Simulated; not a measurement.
# GeBr2: further runs on a relaxed guess, part 3 of 4

Aim: for this structure of GeBr2, compute bands, density of states and charges, tighten the relaxation and test it by its phonons.

DFT PBE+D3(BJ), scalar-relativistic, plane waves, PAW. The steps go on from the part before.

### 6 Changed: ecutwfc 29.4 Ry, preconditioner kerker_dos

The input, input.yaml:

```yaml
crystal:
  lattice:
    - [3.9937462707, 0.0, 0.0]
    - [-1.9968731353, 3.4586857267, 0.0]
    - [0.0, 0.0, 13.435447773]
  atoms:
    - { symbol: Ge, position: [0.6666666667, 0.3333333333, 0.7390177034] }
    - { symbol: Ge, position: [0.3333333333, 0.6666666667, 0.2609822966] }
    - { symbol: Br, position: [0.3333333333, 0.6666666667, 0.6182807105] }
    - { symbol: Br, position: [0.0, 0.0, 0.85988697] }
    - { symbol: Br, position: [0.6666666667, 0.3333333333, 0.3817192895] }
    - { symbol: Br, position: [0.0, 0.0, 0.14011303] }
basis:
  ecutwfc: "29.4 Ry"
kpoints:
  mp_grid: { grid: [12, 12, 2] }
hamiltonian:
  xc: pbe
  dispersion: d3bj
scf:
  occupations: { method: fixed }
  mixing: { preconditioner: kerker_dos }
output:
  forces: true
  eigenvalues: true
  stress: true
relax:
  adjacent_minimum: "off"
  f_tol: 0.001
  max_steps: 60
  cell: { stress_tol: 0.01 }
```

Launch:

```sh
> dft run input.yaml --threads 1 --pin off --max-ram 2560MiB --backend cpu --events-out ev --progress --plain --runs-dir out
```

What it wrote:

```text
Warning: basis.ecutwfc = 400.00737781602356 eV is below the records' recommended 420 eV, and the density's cutoff is lower with it unless basis.ecutrho_ratio is high enough to keep the records' density cutoff: compare with a run at a higher cutoff
Warning: RAYON_NUM_THREADS=1 ignored (pool sized by the plan → 1); use --threads N
Engine: dft, aarch64-unknown-linux-gnu
Pseudopotentials: kind: paw
Pseudopotential: Ge, paw, valence charge 14, recommended cutoff 420 eV (normal), Ge.paw
Pseudopotential: Br, paw, valence charge 7, recommended cutoff 420 eV (normal), Br.paw
Functional definition: PBE
  parameter kappa = 0.804
  parameter beta = 0.06672455060314922
  exchange = pbe_x(kappa = kappa, mu = beta*pi^2/3)
  correlation = pbe_c(beta = beta)
Crystal: 6 atoms, lattice volume = 185.585 Å³
Basis set: ecut = 400.00737781602356 eV, 3391 PW (Γ), exchange–correlation on 54×54×180 points (8 copies of the dense FFT grid, shifted against one another)
Bands: 34, of which v1, the nominal top of the filled ones, is band 28 counted from 1 (27 counted from 0)
Symmetry: 12 space group operations
Space group: P-3m1 (ITA 164), of the structure as read, at distance tolerance 5.7e-5 Å
k-points: 38 of 288
Non-local potential: Ge, projectors of the file, l = 0: 2, l = 1: 2, l = 2: 3, l = 3: 1
Non-local potential: Br, projectors of the file, l = 0: 2, l = 1: 2, l = 2: 2
PAW form: soft (Blöchl's): semilocal exchange-correlation on the pseudo side does not see the compensation charge
PAW one-centre angular grid: Ge, 590 points (default); XC on 64 Gauss nodes
PAW one-centre angular grid: Br, 110 points (default); XC on 64 Gauss nodes
Initial density: superposition of atomic densities (neutral atoms: chi_scale 0, normalization atom), corrected by the library's trained network
Initial wavefunctions: pseudopotential atomic-orbital guess
Functional: x = pbe(κ = 0.804, μ = 0.2195149727645171), c = pbe(β = 0.06672455060314922)
SCF iter   1: F=—  HF=-19727.482156 eV  |F-HF|=—  |Δ(HF+E_count)|=         —  Δρ=1.12e-3  dr2=3.40e-3  ethr=1.77e-3  ⟨swp⟩=5.7  Hψ=4881  notcnv=0  defer=129
SCF iter   2: F=—  HF=-19727.482599 eV  |F-HF|=—  |Δ(HF+E_count)|=   4.43e-4  Δρ=5.85e-4  dr2=8.45e-4  ethr=6.08e-6  ⟨swp⟩=2.8  Hψ=2744  notcnv=0  defer=150
SCF iter   3: F=—  HF=-19727.482994 eV  |F-HF|=—  |Δ(HF+E_count)|=   3.95e-4  Δρ=1.60e-4  dr2=1.04e-4  ethr=1.51e-6  ⟨swp⟩=2.0  Hψ=1804  notcnv=0  defer=150
SCF iter   4: F=—  HF=-19727.483078 eV  |F-HF|=—  |Δ(HF+E_count)|=   8.42e-5  Δρ=8.06e-5  dr2=2.71e-5  ethr=1.86e-7  ⟨swp⟩=2.0  Hψ=2284  notcnv=0  defer=125
SCF iter   5: F=—  HF=-19727.483017 eV  |F-HF|=—  |Δ(HF+E_count)|=   6.10e-5  Δρ=4.22e-5  dr2=1.25e-5  ethr=4.83e-8  ⟨swp⟩=2.0  Hψ=2280  notcnv=0  defer=85
SCF iter   6: F=—  HF=-19727.483024 eV  |F-HF|=—  |Δ(HF+E_count)|=   6.38e-6  Δρ=1.55e-5  dr2=1.67e-6  ethr=2.23e-8  ⟨swp⟩=2.0  Hψ=1688  notcnv=0  defer=87
SCF iter   7: F=—  HF=-19727.483025 eV  |F-HF|=—  |Δ(HF+E_count)|=   8.77e-7  Δρ=5.70e-6  dr2=3.87e-7  ethr=2.98e-9  ⟨swp⟩=2.0  Hψ=1748  notcnv=0  defer=90
SCF iter   8: F=—  HF=-19727.483025 eV  |F-HF|=—  |Δ(HF+E_count)|=   6.68e-8  Δρ=2.07e-6  dr2=1.02e-7  ethr=1.79e-10  ⟨swp⟩=11.4  Hψ=6267  notcnv=0
SCF iter   9: F=-19727.483025 eV  HF=-19727.483025 eV  |F-HF|=1.96e-8  |Δ(HF+E_count)|=   2.53e-9  Δρ=1.03e-6  dr2=2.90e-8  ethr=1.79e-10  ⟨swp⟩=4.0  Hψ=3706  notcnv=0
SCF 1 converged in 9 iterations: F = -19727.483025 eV  dr2 = 2.90e-8
relax step   1: F+E_penalty+E_count = -19727.48302460 eV  Δ(F+E_penalty+E_count) = +0.000e0 eV  max|allowed force component| = 5.007e-3 eV/Å  Δτ_max = 0.0000 Å  P = +0.024 GPa  Ω = 185.585 Å³  (9 SCF iters, dr2 threshold 1.00e-7 eV, accepted)
Crystal: 6 atoms, lattice volume = 185.635 Å³
Initial density: handed on by an earlier stage of this run
Initial wavefunctions: those handed on with the density
iter 1 solved again at ethr=1.16e-7 eV; its pass at ethr=3.10e-3 eV (dr2=6.52e-5 eV) is discarded
SCF iter   1: F=—  HF=-19727.483095 eV  |F-HF|=—  |Δ(HF+E_count)|=         —  Δρ=1.65e-4  dr2=6.67e-5  ethr=1.16e-7  ⟨swp⟩=2.0  Hψ=4672  notcnv=0  defer=107
SCF iter   2: F=—  HF=-19727.483026 eV  |F-HF|=—  |Δ(HF+E_count)|=   6.87e-5  Δρ=8.07e-5  dr2=1.79e-5  ethr=1.16e-7  ⟨swp⟩=1.5  Hψ=1273  notcnv=0  defer=71
SCF iter   3: F=—  HF=-19727.483025 eV  |F-HF|=—  |Δ(HF+E_count)|=   1.30e-6  Δρ=1.26e-5  dr2=1.28e-6  ethr=3.20e-8  ⟨swp⟩=2.6  Hψ=2088  notcnv=0  defer=71
SCF iter   4: F=—  HF=-19727.483023 eV  |F-HF|=—  |Δ(HF+E_count)|=   1.30e-6  Δρ=6.73e-6  dr2=4.58e-7  ethr=2.29e-9  ⟨swp⟩=2.0  Hψ=2081  notcnv=0  defer=71
SCF iter   5: F=—  HF=-19727.483023 eV  |F-HF|=—  |Δ(HF+E_count)|=   7.79e-8  Δρ=3.84e-6  dr2=1.59e-7  ethr=8.18e-10  ⟨swp⟩=2.0  Hψ=1691  notcnv=0  defer=71
SCF iter   6: F=—  HF=-19727.483023 eV  |F-HF|=—  |Δ(HF+E_count)|=   3.82e-9  Δρ=1.89e-6  dr2=4.97e-8  ethr=2.85e-10  ⟨swp⟩=2.3  Hψ=2221  notcnv=0  defer=71
SCF iter   7: F=—  HF=-19727.483023 eV  |F-HF|=—  |Δ(HF+E_count)|=   2.63e-9  Δρ=7.36e-7  dr2=7.36e-9  ethr=8.88e-11  ⟨swp⟩=2.6  Hψ=1683  notcnv=0  defer=71
SCF iter   8: F=-19727.483023 eV  HF=-19727.483023 eV  |F-HF|=9.82e-11  |Δ(HF+E_count)|=  6.00e-10  Δρ=3.29e-7  dr2=1.30e-9  ethr=4.43e-12  ⟨swp⟩=8.1  Hψ=5584  notcnv=0
SCF 2 converged in 8 iterations: F = -19727.483023 eV  dr2 = 1.30e-9
relax step   2: F+E_penalty+E_count = -19727.48302322 eV  Δ(F+E_penalty+E_count) = +1.381e-6 eV  max|allowed force component| = 4.458e-3 eV/Å  Δτ_max = 0.0038 Å  P = -0.006 GPa  Ω = 185.635 Å³  energy of the carried Pulay correction = -3.864e-6 eV  (8 SCF iters, dr2 threshold 2.48e-9 eV, accepted)
Crystal: 6 atoms, lattice volume = 185.665 Å³
iter 1 solved again at ethr=9.20e-8 eV; its pass at ethr=3.10e-3 eV (dr2=5.15e-5 eV) is discarded
SCF iter   1: F=—  HF=-19727.483098 eV  |F-HF|=—  |Δ(HF+E_count)|=         —  Δρ=1.49e-4  dr2=5.23e-5  ethr=9.20e-8  ⟨swp⟩=2.0  Hψ=4626  notcnv=0  defer=96
SCF iter   2: F=—  HF=-19727.483032 eV  |F-HF|=—  |Δ(HF+E_count)|=   6.60e-5  Δρ=7.35e-5  dr2=1.45e-5  ethr=9.20e-8  ⟨swp⟩=1.3  Hψ=1239  notcnv=0  defer=71
SCF iter   3: F=—  HF=-19727.483032 eV  |F-HF|=—  |Δ(HF+E_count)|=   1.14e-7  Δρ=9.67e-6  dr2=6.80e-7  ethr=2.58e-8  ⟨swp⟩=2.4  Hψ=2121  notcnv=0  defer=71
SCF iter   4: F=—  HF=-19727.483030 eV  |F-HF|=—  |Δ(HF+E_count)|=   1.98e-6  Δρ=2.81e-6  dr2=1.81e-7  ethr=1.21e-9  ⟨swp⟩=1.9  Hψ=1358  notcnv=0  defer=71
SCF iter   5: F=—  HF=-19727.483030 eV  |F-HF|=—  |Δ(HF+E_count)|=   1.16e-8  Δρ=1.64e-6  dr2=6.17e-8  ethr=3.23e-10  ⟨swp⟩=1.6  Hψ=1320  notcnv=0  defer=71
SCF iter   6: F=—  HF=-19727.483030 eV  |F-HF|=—  |Δ(HF+E_count)|=   2.12e-9  Δρ=1.19e-6  dr2=1.33e-8  ethr=1.10e-10  ⟨swp⟩=2.6  Hψ=2213  notcnv=0  defer=71
SCF iter   7: F=—  HF=-19727.483030 eV  |F-HF|=—  |Δ(HF+E_count)|=  9.90e-10  Δρ=7.60e-7  dr2=6.63e-9  ethr=2.37e-11  ⟨swp⟩=2.0  Hψ=1752  notcnv=0  defer=71
SCF iter   8: F=—  HF=-19727.483030 eV  |F-HF|=—  |Δ(HF+E_count)|=  9.46e-11  Δρ=3.58e-7  dr2=1.49e-9  ethr=1.18e-11  ⟨swp⟩=2.0  Hψ=2224  notcnv=0  defer=71
SCF iter   9: F=-19727.483030 eV  HF=-19727.483030 eV  |F-HF|=6.55e-11  |Δ(HF+E_count)|=  5.20e-10  Δρ=1.37e-7  dr2=9.08e-11  ethr=2.22e-12  ⟨swp⟩=8.0  Hψ=5160  notcnv=0
SCF 3 converged in 9 iterations: F = -19727.483030 eV  dr2 = 9.08e-11
relax step   3: F+E_penalty+E_count = -19727.48302995 eV  Δ(F+E_penalty+E_count) = -6.735e-6 eV  max|allowed force component| = 8.534e-4 eV/Å  Δτ_max = 0.0031 Å  P = -0.000 GPa  Ω = 185.665 Å³  energy of the carried Pulay correction = -6.217e-6 eV  (9 SCF iters, dr2 threshold 1.24e-9 eV, accepted)
Initial wavefunctions: pseudopotential atomic-orbital guess (no wavefunctions were taken with the density)
iter 1 solved again at ethr=1.57e-7 eV; its pass at ethr=3.10e-3 eV (dr2=8.77e-5 eV) is discarded
SCF iter   1: F=—  HF=-19727.482278 eV  |F-HF|=—  |Δ(HF+E_count)|=         —  Δρ=8.44e-5  dr2=3.01e-7  ethr=1.57e-7  ⟨swp⟩=4.4  Hψ=8910  notcnv=0  defer=150
SCF iter   2: F=—  HF=-19727.482821 eV  |F-HF|=—  |Δ(HF+E_count)|=   5.43e-4  Δρ=4.27e-5  dr2=7.43e-8  ethr=5.38e-10  ⟨swp⟩=2.7  Hψ=2357  notcnv=0  defer=148
SCF iter   3: F=—  HF=-19727.483038 eV  |F-HF|=—  |Δ(HF+E_count)|=   2.17e-4  Δρ=1.16e-6  dr2=5.81e-10  ethr=1.33e-10  ⟨swp⟩=2.1  Hψ=1919  notcnv=0  defer=148
SCF iter   4: F=—  HF=-19727.483038 eV  |F-HF|=—  |Δ(HF+E_count)|=   1.35e-7  Δρ=2.35e-7  dr2=1.03e-10  ethr=1.04e-12  ⟨swp⟩=2.0  Hψ=2284  notcnv=0  defer=148
SCF iter   5: F=—  HF=-19727.483038 eV  |F-HF|=—  |Δ(HF+E_count)|=   2.14e-9  Δρ=1.04e-7  dr2=4.83e-11  ethr=1.00e-12  ⟨swp⟩=2.1  Hψ=2150  notcnv=0  defer=148
SCF iter   6: F=—  HF=-19727.483038 eV  |F-HF|=—  |Δ(HF+E_count)|=  2.26e-10  Δρ=4.69e-8  dr2=2.04e-11  ethr=1.00e-12  ⟨swp⟩=1.3  Hψ=1251  notcnv=0  defer=148
SCF iter   7: F=—  HF=-19727.483038 eV  |F-HF|=—  |Δ(HF+E_count)|=  2.91e-11  Δρ=2.61e-8  dr2=1.01e-11  ethr=1.00e-12  ⟨swp⟩=1.0  Hψ=1220  notcnv=0  defer=148
SCF iter   8: F=-19727.483038 eV  HF=-19727.483038 eV  |F-HF|=7.28e-12  |Δ(HF+E_count)|=  7.28e-12  Δρ=8.63e-9  dr2=1.93e-12  ethr=1.00e-12  ⟨swp⟩=11.1  Hψ=6966  notcnv=0
SCF 4 converged in 8 iterations: F = -19727.483038 eV  dr2 = 1.93e-12
relax step   4: F+E_penalty+E_count = -19727.48303811 eV  Δ(F+E_penalty+E_count) = -8.162e-6 eV  max|allowed force component| = 8.535e-4 eV/Å  Δτ_max = 0.0000 Å  P = +0.000 GPa  Ω = 185.665 Å³  stress off target by 1.56e-3 GPa  SCF on the basis re-selected at this cell (its energy is not comparable with the rows above)  (8 SCF iters)
basis re-selected at this cell: Δ(F+E_penalty+E_count) = -8.162e-6 eV, ΔP = +0.000 GPa vs the last step (what re-selecting the basis moved, of the pressure what is left beyond the Pulay correction that the steps carried, after the strain that the cell walked since its last selection, with what the two solves' SCF thresholds leave and, on support functions, any second-order correction that the steps lacked; it is no measure of the basis error at this ecutwfc). This SCF's stress stands 1.56e-3 GPa from its target on what of the cell is left free (relax.cell.stress_tol is 1.00e-2 GPa) and its largest allowed force component is 8.53e-4 eV/Å (relax.f_tol is 1.00e-3 eV/Å): within both
SCF converged after 8 iterations
Free energy (F): -19727.483038 eV
Harris-Foulkes:  -19727.483038 eV  (|F-HF|=7.28e-12)
Internal energy: -19727.483038 eV  (E = F + TS)
E sigma→0 (E₀):  -19727.483038 eV
Fermi energy:    3.139682 eV
--- Per-component energies (eV) ---
  E_band       = -498.420783
  E_kinetic    = 747.372982
  E_local      = -7307.970915  (includes V_loc(G=0)·N_el)
  E_nonlocal   = 1104.358204
  E_hartree    = 3069.906901
  E_xc         = -1205.779222
  E_vxc        = -538.385452  (∫ρ·V_xc dr)
  E_paw        = -13011.033833  (= ΣΔE_a)
  E_vpaw       = -643.611138  (= ΣTr[D̂ρ^β])
  E_aug_tail   = 0.001752  (compensation charges beyond the density's cutoff)
  E_ewald      = -3122.974080
  E_disp       = -1.364828  (pairwise vdW)
  E_smearing   = -0.000000  (= −TS)
  E_closure    = -0.000000  (closes the sum)
  Σ components = -19727.483038   (vs F -19727.483038, Δ=0.00e0)
--- Forces (eV/Å), atoms counted from 1 ---
  atom   1  Ge     0.00000000    -0.00000000    -0.00006276
  atom   2  Ge    -0.00000000     0.00000000     0.00006276
  atom   3  Br    -0.00000000     0.00000000     0.00044052
  atom   4  Br     0.00000000     0.00000000    -0.00085347
  atom   5  Br     0.00000000    -0.00000000    -0.00044052
  atom   6  Br    -0.00000000    -0.00000000     0.00085347
  max |Σ_I F_I| component: 3.72e-17 eV/Å
--- Stress (GPa, compression-positive) ---
       -0.000778      -0.000000       0.000000
        0.000000      -0.000778       0.000000
        0.000000       0.000000       0.001563
  P = ⅓ Tr σ = 0.0000 GPa (0.000 kbar)
--- Band table (eV; the first three rows and the last of 38) ---
  k-point 0: bands = ["-20.9820", "-20.9820", "-20.9820", "-20.9820", "-20.9813", "-20.9813", "-20.9788", "-20.9788", "-20.9788", "-20.9788", "-11.5713", "-11.4695", "-11.0565", "-10.9284", "-3.8390", "-3.6552", "0.7653", "1.5657", "1.5657", "1.5987", "1.5987", "1.7392", "1.7392", "1.7518", "1.7534", "1.7534", "2.0485", "3.0111", "5.3058", "5.5161", "6.5554", "6.5554", "6.5873", "6.5873"]
  k-point 1: bands = ["-20.9820", "-20.9820", "-20.9820", "-20.9820", "-20.9813", "-20.9813", "-20.9788", "-20.9788", "-20.9788", "-20.9788", "-11.5447", "-11.5065", "-11.0076", "-10.9669", "-3.7621", "-3.7371", "1.0579", "1.1600", "1.5493", "1.5493", "1.6394", "1.6394", "1.6896", "1.6896", "1.7787", "1.7787", "2.5930", "2.7628", "5.3977", "5.4295", "6.5686", "6.5686", "6.5740", "6.5740"]
  k-point 2: bands = ["-20.9822", "-20.9822", "-20.9817", "-20.9817", "-20.9811", "-20.9811", "-20.9789", "-20.9789", "-20.9788", "-20.9788", "-11.5384", "-11.4377", "-11.0383", "-10.9127", "-3.8458", "-3.6819", "0.7737", "1.0682", "1.2430", "1.3992", "1.4672", "1.4806", "1.5958", "1.7484", "1.8010", "1.8390", "2.4940", "3.0980", "5.5811", "5.7499", "6.4389", "6.6061", "6.6371", "6.6591"]
  k-point 37: bands = ["-20.9838", "-20.9838", "-20.9838", "-20.9838", "-20.9782", "-20.9782", "-20.9778", "-20.9778", "-20.9778", "-20.9778", "-10.8287", "-10.8037", "-10.8037", "-10.7545", "-4.2881", "-4.2881", "-0.5260", "-0.5153", "-0.5153", "-0.5130", "-0.1519", "-0.1519", "1.2005", "1.3301", "1.3301", "1.4906", "2.8710", "2.8710", "7.0939", "7.0950", "7.0950", "7.1242", "7.7709", "7.7709"]
--- Relaxed structure (3 steps of the walk, 3 accepted, 1 SCFs on fresh bases) ---
  F+E_penalty+E_count = -19727.48303811 eV   max|allowed force component| = 8.535e-4 eV/Å   (the final SCF, on the basis selected at the relaxed cell)
  cell:  # Å, volume = 185.6652 Å³
    - [3.9940143074905645, -2.8869460154028592e-11, 5.366551763288302e-20]
    - [-1.9970071537202807, 3.458917853379776, -1.0733103526575024e-19]
    - [1.8053732272572993e-19, -3.1269981562861443e-19, 13.439424471589627]
  atoms:
    - { symbol: Ge, position: [0.6666666666666667, 0.33333333333333337, 0.7390021061145625] }
    - { symbol: Ge, position: [0.33333333333333337, 0.6666666666666666, 0.26099789388543726] }
    - { symbol: Br, position: [0.33333333333333337, 0.6666666666666666, 0.6182272815682921] }
    - { symbol: Br, position: [3.3791038212596526e-33, -5.7033104720059925e-21, 0.8599098753202453] }
    - { symbol: Br, position: [0.6666666666666667, 0.33333333333333337, 0.38177271843170796] }
    - { symbol: Br, position: [-3.6500791028132575e-33, 5.7033104720057984e-21, 0.14009012467975485] }
```

It took 62 s on 1 thread of Arm Neoverse V1, shared host; peak memory 0.55 GiB.

| run | ending | energy change | pressure (GPa) | gap (eV) | force (eV/Å) | cycles | time |
| --- | --- | --- | --- | --- | --- | --- | --- |
| step 5 | converged | 0 | 0.0 | 2.17 | 0.00 | 26 | 55 s |
| variant | converged | +0.2 meV/atom | 0.0 | 2.17 | 0.00 | 34 | 62 s |

Changing the cutoff and mixing leaves the energy as it was (+0.2 meV/atom).

(Part 3 of 4 ends here.)
